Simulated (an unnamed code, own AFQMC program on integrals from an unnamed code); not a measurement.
# TiH2O (singlet): AFQMC on the coupled-cluster ladder at distance Ti1–O2 = 1.844 Å, def2-SVP

How near does AFQMC come to the top of the ladder for TiH2O (singlet)?

Computed with the unnamed code, Gaussian basis, and an in-house AFQMC program on its integrals; all values are calculated. Level: def2-SVP, frozen cores.

To be run: PBE (unrestricted); CCSD(T) on RHF; r2SCAN (unrestricted); PBE0 (unrestricted); B3LYP (unrestricted); wB97M-V (unrestricted); B2PLYP (unrestricted); Phaseless AFQMC, CISD trial on RHF; Phaseless AFQMC, single-determinant trial on RHF; UHF; CCSD(T) on UHF; CCSDT(Q) on UHF; Phaseless AFQMC, CISD trial on UHF; Phaseless AFQMC, single-determinant trial on UHF.

10 further runs of the same task are left out: 10 that didn't finish.

## 1. The system

The geometry derives from a PBE0/def2-TZVP stationary point (not a proven minimum). One bond is set to the value named and the two fragments are kept rigid.

4 atoms, charge 0, spin multiplicity 1.

Atoms are counted from 1 here; the program's logs count them from 0.

Bond lengths: Ti1–O2 1.844 Å, Ti1–H3 2.278 Å, Ti1–H4 2.278 Å, O2–H3 0.981 Å, O2–H4 0.981 Å. Angles: O2–Ti1–H3 24.8°, O2–Ti1–H4 24.8°, H3–Ti1–H4 40.5°, Ti1–O2–H3 103.2°, Ti1–O2–H4 103.2°, H3–O2–H4 106.9°, Ti1–H3–O2 52.0°, Ti1–H4–O2 52.0°.

## 2. PBE (unrestricted)

The input, in.yaml:

```yaml
crystal:
  periodic: [false, false, false]
  atoms:
    - {symbol: Ti, position_ang: [0.013522, 0.000000, 0.511194]}
    - {symbol: O, position_ang: [-0.094691, 0.000000, -1.329629]}
    - {symbol: H, position_ang: [0.430448, 0.787859, -1.585435]}
    - {symbol: H, position_ang: [0.430447, -0.787859, -1.585435]}
basis:
  gaussian: {orbitals: def2-SVP}
magnetization: {spin_polarized: true, initial_magnetization: 0}
hamiltonian: {xc: {name: PBE}}
output: {orbitals: {seedname: orbitals}}
```

Run with:

```console
> dft run in.yaml --threads 1 --pin off --events-out ev --progress --plain --max-ram 8192MiB --backend cpu
```

The log of the run:

```text
Functional definition: PBE
  name "PBE"
  cite "Perdew, Burke & Ernzerhof, Phys. Rev. Lett. 77, 3865 (1996) doi:10.1103/PhysRevLett.77.3865"
  parent pbe
  parameter kappa = 0.804
  parameter beta = 0.06672455060314922
  exchange = pbe_x(kappa = kappa, mu = beta*pi^2/3)
  correlation = pbe_c(beta = beta)
639 factors; their error is unknown
mean field evaluation 1: about -25154.7744 eV, gradient 5.4e1 eV
mean field evaluation 2: about -25106.2861 eV, gradient 1.0e2 eV
mean field evaluation 4: about -25169.3063 eV, gradient 3.4e1 eV
mean field evaluation 8: about -25175.9412 eV, gradient 8.2e0 eV
mean field evaluation 16: about -25177.1366 eV, gradient 1.3e-1 eV
mean field evaluation 32: about -25178.0079 eV, gradient 1.3e-2 eV
mean field evaluation 64: about -25178.0201 eV, gradient 1.8e-1 eV
mean field evaluation 96: about -25177.9899 eV, gradient 2.9e-3 eV
mean field evaluation 128: about -25177.8328 eV, gradient 3.9e0 eV
mean field evaluation 160: about -25172.2222 eV, gradient 2.2e0 eV
mean field evaluation 192: about -25177.7937 eV, gradient 5.1e0 eV
mean field evaluation 224: about -25178.0143 eV, gradient 1.3e-1 eV
mean field evaluation 256: about -25177.8636 eV, gradient 8.6e-1 eV
mean field evaluation 288: about -25178.0338 eV, gradient 1.5e-1 eV
mean field -25178.02640041 eV, -925.2754039360 hartree, gradient 4.2e-6 eV, S^2 1.021771; 17 other end points of the search recorded, 0 dependent functions left out
reference -25178.02644148 eV, -925.2754054451 hartree; 16, 16 occupied and 39, 39 virtual orbitals, 639 factors
Total energy: -25178.02644148 eV, -925.2754054451 hartree
```

It took 43 s on 1 thread of AMD EPYC 7R13 (Zen 3), shared host; peak memory 0.71 GiB.

From the report: ⟨S²⟩ of the determinant 1.022 (pure singlet: 0.00). The determinant is far from a pure spin state, so its energy mixes those of several spin states (harmless only where they are near-degenerate, as at dissociation).

## 3. CCSD(T) on RHF

in.yaml, as its differences from that of step 2:

```diff
@@ -9,4 +9,3 @@
   gaussian: {orbitals: def2-SVP}
-magnetization: {spin_polarized: true, initial_magnetization: 0}
-hamiltonian: {xc: {name: PBE}}
-output: {orbitals: {seedname: orbitals}}
+magnetization: {spin_polarized: false}
+correlation: {method: ccsd_t, electrons: outside_noble_gas, hamiltonian_folder: ham}
```

Run with:

```console
> dft run in.yaml --threads 1 --pin off --events-out ev --progress --plain --max-ram 24576MiB --backend cuda --devices 0, --max-vram 18GiB
```

The log of the run, cut to the lines that bear on the results:

```text
Functional definition: HF
  name "HF"
  cite "Fock, Z. Phys. 61, 126 (1930) doi:10.1007/BF01340294"
  parent pbe
[...]
582 factors; integrals over basis functions are off by at most 1.2e-3 eV
[...]
mean field -25147.31876758 eV, -924.1469192436 hartree, gradient 1.4e-6 eV, S^2 0.000000; 15 other end points of the search recorded, 0 dependent functions left out; unrestricted orbitals would lower it
[...]
determinant -25147.31876758 eV, -924.1469192436 hartree, with singles and doubles -25155.05847348 eV, -924.4313481894 hartree
determinant -25147.30853329 eV, -924.1465431403 hartree, with singles and doubles -25155.03318338 eV, -924.4304187954 hartree
determinant -25146.86199685 eV, -924.1301332289 hartree, with singles and doubles -25154.76454224 eV, -924.4205464154 hartree
[...]
determinant -25146.86199685 eV, -924.1301332289 hartree, with singles and doubles -25154.94903280 eV, -924.4273263187 hartree
determinant -25147.30853329 eV, -924.1465431403 hartree, with singles and doubles -25155.03318299 eV, -924.4304187811 hartree
determinant -25147.30853329 eV, -924.1465431403 hartree, with singles and doubles -25155.10607283 eV, -924.4330974333 hartree
unrestricted determinant -25148.54119539 eV, -924.1918426373 hartree, S^2 1.0160
10 core orbitals not correlated: weight in the atoms' cores, before any rotation towards them, 0.972 or more for the frozen orbitals, at most 0.025 for the correlated occupied ones
reference -25147.31876758 eV, -924.1469192436 hartree; 6, 6 occupied and 39, 39 virtual orbitals, 582 factors
second order -6.95170020 eV of doubles, -0.00000000 eV of singles
cycle   1  -7.80606499 eV  change   -1.3e-6 eV  update   6.9e-6
[...]
cycle  10  -7.80605767 eV  change    3.5e-6 eV  update   1.4e-6
perturbative correction -0.25203935 eV, -0.0092622755 hartree
Total energy: -25155.37686461 eV, -924.4430488474 hartree
```

It took 75 s on 1 × NVIDIA H100 80GB HBM3 with 1 thread of AMD EPYC 7R13 (Zen 3), shared host; peak host memory 0.8 GiB.

From the report: correlation -8.0581 eV; T1 0.055; largest double amplitude 0.22.

This run also writes the integrals to the folder ham.

## 4. r2SCAN (unrestricted)

in.yaml, as its differences from that of step 3:

```diff
@@ -9,3 +9,3 @@
   gaussian: {orbitals: def2-SVP}
-magnetization: {spin_polarized: false}
-correlation: {method: ccsd_t, electrons: outside_noble_gas, hamiltonian_folder: ham}
+magnetization: {spin_polarized: true, initial_magnetization: 0}
+hamiltonian: {xc: {name: r2SCAN}}
```

Run with:

```console
> dft run in.yaml --threads 1 --pin off --events-out ev --progress --plain --max-ram 8192MiB --backend cpu
```

The log of the run, cut to the lines that bear on the results:

```text
Functional definition: r2SCAN
  name "r2SCAN"
  cite "Furness, Kaplan, Ning, Perdew & Sun, J. Phys. Chem. Lett. 11, 8208 (2020) doi:10.1021/acs.jpclett.0c02405"
  cite "Furness, Kaplan, Ning, Perdew & Sun, J. Phys. Chem. Lett. 11, 9248 (2020) doi:10.1021/acs.jpclett.0c03077"
  parent r2scan
[...]
639 factors; their error is unknown
[...]
mean field -25184.37298691 eV, -925.5086366877 hartree, gradient 5.9e-6 eV, S^2 1.083047; 16 other end points of the search recorded, 0 dependent functions left out
reference -25184.37303391 eV, -925.5086384149 hartree; 16, 16 occupied and 39, 39 virtual orbitals, 639 factors
Total energy: -25184.37303391 eV, -925.5086384149 hartree
```

Wall time 1.7 min (1 thread of AMD EPYC 7R13 (Zen 3), shared host); peak memory 0.71 GiB.

From the report: ⟨S²⟩ of the determinant 1.083 (pure singlet: 0.00). The determinant is far from a pure spin state, so its energy mixes those of several spin states (harmless only where they are near-degenerate, as at dissociation).

## 5. PBE0 (unrestricted)

in.yaml, as its differences from that of step 4:

```diff
@@ -10,2 +10,3 @@
 magnetization: {spin_polarized: true, initial_magnetization: 0}
-hamiltonian: {xc: {name: r2SCAN}}
+hamiltonian: {xc: {name: PBE0}}
+output: {orbitals: {seedname: orbitals}}
```

The command is unchanged.

The log of the run, cut to the lines that bear on the results:

```text
Functional definition: PBE0
  name "PBE0"
  cite "Adamo & Barone, J. Chem. Phys. 110, 6158 (1999) doi:10.1063/1.478522"
  cite "Perdew, Burke & Ernzerhof, Phys. Rev. Lett. 77, 3865 (1996) doi:10.1103/PhysRevLett.77.3865"
  parent pbe
[...]
582 factors; integrals over basis functions are off by at most 1.2e-3 eV
[...]
mean field -25178.83646996 eV, -925.3051734429 hartree, gradient 2.0e-6 eV, S^2 1.014511; 8 other end points of the search recorded, 0 dependent functions left out
reference -25178.83650051 eV, -925.3051745653 hartree; 16, 16 occupied and 39, 39 virtual orbitals, 582 factors
Total energy: -25178.83650051 eV, -925.3051745653 hartree
```

Wall time 22 s (1 thread of AMD EPYC 7R13 (Zen 3), shared host); peak memory 0.71 GiB.

From the report: ⟨S²⟩ of the determinant 1.015 (pure singlet: 0.00). The determinant is far from a pure spin state, so its energy mixes those of several spin states (harmless only where they are near-degenerate, as at dissociation).

## 6. B3LYP (unrestricted)

in.yaml, as its differences from that of step 5:

```diff
@@ -10,3 +10,2 @@
 magnetization: {spin_polarized: true, initial_magnetization: 0}
-hamiltonian: {xc: {name: PBE0}}
-output: {orbitals: {seedname: orbitals}}
+hamiltonian: {xc: {name: B3LYP}}
```

Same command.

The log of the run, cut to the lines that bear on the results:

```text
Functional definition: B3LYP
  name "B3LYP"
  cite "Stephens, Devlin, Chabalowski & Frisch, J. Phys. Chem. 98, 11623 (1994) doi:10.1021/j100096a001"
  cite "Becke, Phys. Rev. A 38, 3098 (1988) doi:10.1103/PhysRevA.38.3098"
  cite "Lee, Yang & Parr, Phys. Rev. B 37, 785 (1988) doi:10.1103/PhysRevB.37.785"
  cite "Vosko, Wilk & Nusair, Can. J. Phys. 58, 1200 (1980) doi:10.1139/p80-159"
[...]
582 factors; integrals over basis functions are off by at most 1.2e-3 eV
[...]
mean field -25187.13568218 eV, -925.6101638665 hartree, gradient 6.0e-6 eV, S^2 1.008433; 8 other end points of the search recorded, 0 dependent functions left out
reference -25187.13587827 eV, -925.6101710724 hartree; 16, 16 occupied and 39, 39 virtual orbitals, 582 factors
Total energy: -25187.13587827 eV, -925.6101710724 hartree
```

Wall time 23 s (1 thread of AMD EPYC 7R13 (Zen 3), shared host); peak memory 0.71 GiB.

From the report: ⟨S²⟩ of the determinant 1.008 (pure singlet: 0.00). The determinant is far from a pure spin state, so its energy mixes those of several spin states (harmless only where they are near-degenerate, as at dissociation).

## 7. wB97M-V (unrestricted)

in.yaml, as its differences from that of step 6:

```diff
@@ -10,2 +10,3 @@
 magnetization: {spin_polarized: true, initial_magnetization: 0}
-hamiltonian: {xc: {name: B3LYP}}
+hamiltonian: {xc: {name: wB97M-V}}
+output: {orbitals: {seedname: orbitals}}
```

The command is unchanged.

The log of the run, cut to the lines that bear on the results:

```text
Functional definition: wB97M-V
  name "wB97M-V"
  cite "Mardirossian & Head-Gordon, J. Chem. Phys. 144, 214110 (2016) doi:10.1063/1.4952647"
  cite "Becke, J. Chem. Phys. 107, 8554 (1997) doi:10.1063/1.475007"
  cite "Vydrov & Van Voorhis, J. Chem. Phys. 133, 244103 (2010) doi:10.1063/1.3521275"
  # Of w^i u^j: cxij and so on, Table III.
[...]
  gx(w, u) = 1 - cx + cx01*u + cx10*w
  gss(w, u) = css00 + css04*u^4 + css10*w + css20*w^2 + css43*w^4*u^3
  gos(w, u) = cos00 + cos10*w + (cos20 + cos21*u)*w^2 + (cos60 + cos61*u)*w^6
[...]
      + integral(e_c_pw_mod_opposite_spin*gos(b97_w_opposite, b97_u_opposite)) + vv10(b, c)
582 factors; integrals over basis functions are off by at most 1.2e-3 eV
128 factors; integrals over basis functions are off by at most 2.7e-4 eV
[...]
mean field -25184.27759565 eV, -925.5051311236 hartree, gradient 3.5e-6 eV, S^2 1.002610; 9 other end points of the search recorded, 0 dependent functions left out
reference -25184.27764074 eV, -925.5051327808 hartree; 16, 16 occupied and 39, 39 virtual orbitals, 582 factors
Total energy: -25184.27764074 eV, -925.5051327808 hartree
```

Wall time 2.3 min (1 thread of AMD EPYC 7R13 (Zen 3), shared host); peak memory 0.71 GiB.

From the report: ⟨S²⟩ of the determinant 1.003 (pure singlet: 0.00). The determinant is far from a pure spin state, so its energy mixes those of several spin states (harmless only where they are near-degenerate, as at dissociation).

## 8. B2PLYP (unrestricted)

in.yaml, as its differences from that of step 7:

```diff
@@ -10,3 +10,3 @@
 magnetization: {spin_polarized: true, initial_magnetization: 0}
-hamiltonian: {xc: {name: wB97M-V}}
-output: {orbitals: {seedname: orbitals}}
+hamiltonian: {xc: {name: B2PLYP}}
+correlation: {electrons: outside_noble_gas}
```

The command is unchanged.

The log of the run, cut to the lines that bear on the results:

```text
Functional definition: B2PLYP
  name "B2PLYP"
  cite "Grimme, J. Chem. Phys. 124, 034108 (2006) doi:10.1063/1.2148954"
  cite "Becke, Phys. Rev. A 38, 3098 (1988) doi:10.1103/PhysRevA.38.3098"
  cite "Lee, Yang & Parr, Phys. Rev. B 37, 785 (1988) doi:10.1103/PhysRevB.37.785"
[...]
582 factors; integrals over basis functions are off by at most 1.2e-3 eV
[...]
mean field -25175.45354536 eV, -925.1808532568 hartree, gradient 5.5e-10 eV, S^2 1.007312; 10 other end points of the search recorded, 0 dependent functions left out
10 core orbitals not correlated: weight in the atoms' cores, before any rotation towards them, 0.985 or more for the frozen orbitals, at most 0.020 for the correlated occupied ones
reference -25175.45366651 eV, -925.1808577087 hartree; 6, 6 occupied and 39, 39 virtual orbitals, 582 factors
second order -8.48238678 eV of doubles, -0.00000000 eV of singles
Total energy: -25177.74391094 eV, -925.2650226391 hartree
```

Run time: 44 s. Hardware: 1 thread of AMD EPYC 7R13 (Zen 3), shared host; peak memory 0.99 GiB.

From the report: ⟨S²⟩ of the determinant 1.007 (pure singlet: 0.00). The determinant is far from a pure spin state, so its energy mixes those of several spin states (harmless only where they are near-degenerate, as at dissociation).

## 9. Phaseless AFQMC, CISD trial on RHF

It reads the integrals that the CCSD(T) run on this determinant wrote.

Run with:

```console
> afqmc ham --method phaseless --trial cisd --walkers 4000 --populations 20 --least-time 60 --time-step 0.005 --steps-per-block 50 --equilibration-blocks 40 --max-blocks 4000 --target-error 0.00021 --factor-cut 1e-05 --seed 6394 --release-times 0.24,0.5,1,1.5 --release-step 0.02 --release-every 3 --taylor-order 6
```

The log of the run:

```text
orbitals 45  electrons 6 6  factors 392 of 582
reference energy -924.14691924 Eh
Error: the cluster equations did not converge
```

No energy. The run doesn't count as converged.

## 10. Phaseless AFQMC, single-determinant trial on RHF

It reads the integrals that the CCSD(T) run on this determinant wrote.

Run with:

```console
> afqmc ham --method phaseless --trial hf --walkers 4000 --populations 20 --least-time 40 --time-step 0.005 --steps-per-block 20 --equilibration-blocks 160 --max-blocks 4000 --target-error 0.0010500000000000002 --factor-cut 1e-05 --seed 2938 --taylor-order 6
```

The log of the run:

```text
orbitals 45  electrons 6 6  factors 392 of 582
reference energy -924.14691924 Eh
energy of the start -924.146919 Eh
 block  time / (1/Eh)  mean weight  energy / Eh
     1     0.100  1.0014  -924.228741
     2     0.200  1.0026  -924.282125
     3     0.300  1.0026  -924.319924
     4     0.400  1.0016  -924.343661
     5     0.500  1.0014  -924.364219
     6     0.600  1.0013  -924.374941
     7     0.700  1.0009  -924.385143
     8     0.800  1.0006  -924.388600
     9     0.900  1.0004  -924.390531
    10     1.000  1.0004  -924.397270
    11     1.100  1.0001  -924.402474
    21     2.100  0.9997  -924.416687
    31     3.100  0.9997  -924.429112
    41     4.100  0.9992  -924.426128
    51     5.100  0.9995  -924.434051
    61     6.100  0.9996  -924.432639
    71     7.100  1.0000  -924.437223
    81     8.100  0.9992  -924.438653
    91     9.100  0.9999  -924.439113
   101    10.100  1.0000  -924.446599
   111    11.100  0.9999  -924.443812
   121    12.100  0.9998  -924.442645
   131    13.100  1.0001  -924.441193
   141    14.100  1.0001  -924.439732
   151    15.100  1.0001  -924.446567
   161    16.100  1.0003  -924.457756
   171    17.100  1.0002  -924.445613
   181    18.100  1.0000  -924.446348
   191    19.100  0.9995  -924.443088
   201    20.100  1.0004  -924.452553
   211    21.100  1.0004  -924.444774
   221    22.100  1.0000  -924.449236
   231    23.100  0.9998  -924.444270
   241    24.100  1.0002  -924.454789
   251    25.100  0.9995  -924.445287
   261    26.100  0.9999  -924.458995
   271    27.100  1.0001  -924.445666
   281    28.100  1.0004  -924.455335
   291    29.100  0.9994  -924.448262
   301    30.100  1.0001  -924.456273
   311    31.100  1.0002  -924.448005
   321    32.100  0.9996  -924.445846
   331    33.100  1.0001  -924.459093
   341    34.100  1.0001  -924.456825
   351    35.100  1.0001  -924.451325
   361    36.100  0.9998  -924.464161
   371    37.100  1.0004  -924.452949
   381    38.100  1.0002  -924.455813
   391    39.100  0.9998  -924.456272
   401    40.100  1.0004  -924.452480
   411    41.100  1.0000  -924.447187
error from the spread of 20 populations
energy -924.450635 +/- 0.001015 Eh
```

Energy -25155.5833 ± 0.0276 eV. Caveats: constraint bias not in the error.

## 11. UHF

in.yaml, as its differences from that of step 8:

```diff
@@ -10,3 +10,3 @@
 magnetization: {spin_polarized: true, initial_magnetization: 0}
-hamiltonian: {xc: {name: B2PLYP}}
-correlation: {electrons: outside_noble_gas}
+hamiltonian: {xc: hf}
+output: {orbitals: {seedname: orbitals}}
```

Run with:

```console
> dft run in.yaml --threads 1 --pin off --events-out ev --progress --plain --max-ram 24576MiB --backend cuda --devices 0, --max-vram 18GiB
```

The log of the run, cut to the lines that bear on the results:

```text
Functional definition: HF
  name "HF"
  cite "Fock, Z. Phys. 61, 126 (1930) doi:10.1007/BF01340294"
  parent pbe
[...]
582 factors; integrals over basis functions are off by at most 1.2e-3 eV
[...]
mean field -25148.54119536 eV, -924.1918426360 hartree, gradient 9.7e-6 eV, S^2 1.016029; 11 other end points of the search recorded, 0 dependent functions left out
reference -25148.54119536 eV, -924.1918426360 hartree; 16, 16 occupied and 39, 39 virtual orbitals, 582 factors
Total energy: -25148.54119536 eV, -924.1918426360 hartree
```

Run time: 1.9 min. Hardware: 1 × NVIDIA H100 80GB HBM3 with 1 thread of AMD EPYC 7R13 (Zen 3), shared host; peak host memory 1.5 GiB.

From the report: ⟨S²⟩ of the determinant 1.016 (pure singlet: 0.00). The determinant is far from a pure spin state, so its energy mixes those of several spin states (harmless only where they are near-degenerate, as at dissociation).

## 12. CCSD(T) on UHF

in.yaml, as its differences from that of step 11:

```diff
@@ -10,3 +10,2 @@
 magnetization: {spin_polarized: true, initial_magnetization: 0}
-hamiltonian: {xc: hf}
-output: {orbitals: {seedname: orbitals}}
+correlation: {method: ccsd_t, electrons: outside_noble_gas, hamiltonian_folder: ham}
```

Same command.

The log of the run, cut to the lines that bear on the results:

```text
Functional definition: HF
  name "HF"
  cite "Fock, Z. Phys. 61, 126 (1930) doi:10.1007/BF01340294"
  parent pbe
[...]
582 factors; integrals over basis functions are off by at most 1.2e-3 eV
[...]
mean field -25148.54119540 eV, -924.1918426375 hartree, gradient 1.9e-10 eV, S^2 1.016029; 50 other end points of the search recorded, 0 dependent functions left out
determinant -25148.54119540 eV, -924.1918426375 hartree, with singles and doubles -25156.01366880 eV, -924.4664509698 hartree
determinant -25148.54116575 eV, -924.1918415479 hartree, with singles and doubles -25156.01254989 eV, -924.4664098508 hartree
determinant -25148.54116504 eV, -924.1918415219 hartree, with singles and doubles -25156.01002834 eV, -924.4663171853 hartree
determinant -25148.54115552 eV, -924.1918411719 hartree, with singles and doubles -25156.00862301 eV, -924.4662655404 hartree
[...]
determinant -25148.10744041 eV, -924.1759024355 hartree, with singles and doubles -25155.89670973 eV, -924.4621528035 hartree
determinant -25148.07700382 eV, -924.1747839117 hartree, with singles and doubles -25155.90756754 eV, -924.4625518204 hartree
determinant -25148.04690372 eV, -924.1736777534 hartree, with singles and doubles -25155.77610033 eV, -924.4577204896 hartree
[...]
10 core orbitals not correlated: weight in the atoms' cores, before any rotation towards them, 0.986 or more for the frozen orbitals, at most 0.029 for the correlated occupied ones
reference -25148.54115552 eV, -924.1918411719 hartree; 6, 6 occupied and 39, 39 virtual orbitals, 582 factors
second order -6.76517069 eV of doubles, -0.00000000 eV of singles
cycle   1  -7.70593815 eV  change    2.5e-7 eV  update   7.9e-6
perturbative correction -0.28393279 eV, -0.0104343375 hartree
WARN: the results are in doubt because among natural orbitals full CI differs from the method by +1.420 eV
Total energy: -25156.53102646 eV, -924.4854635133 hartree
In doubt: among natural orbitals full CI differs from the method by +1.420 eV
```

It took 3.4 min on 1 × NVIDIA H100 80GB HBM3 with 1 thread of AMD EPYC 7R13 (Zen 3), shared host; peak host memory 1.5 GiB.

From the report: ⟨S²⟩ of the determinant 1.017 (pure singlet: 0.00); correlation -7.9899 eV; T1 0.029; largest double amplitude 0.31. The determinant is far from a pure spin state, so its energy mixes those of several spin states (harmless only where they are near-degenerate, as at dissociation). Mind the lines of doubt at the end of the log.

This run also writes the integrals to the folder ham.

(Part 1 of 2 ends here.)
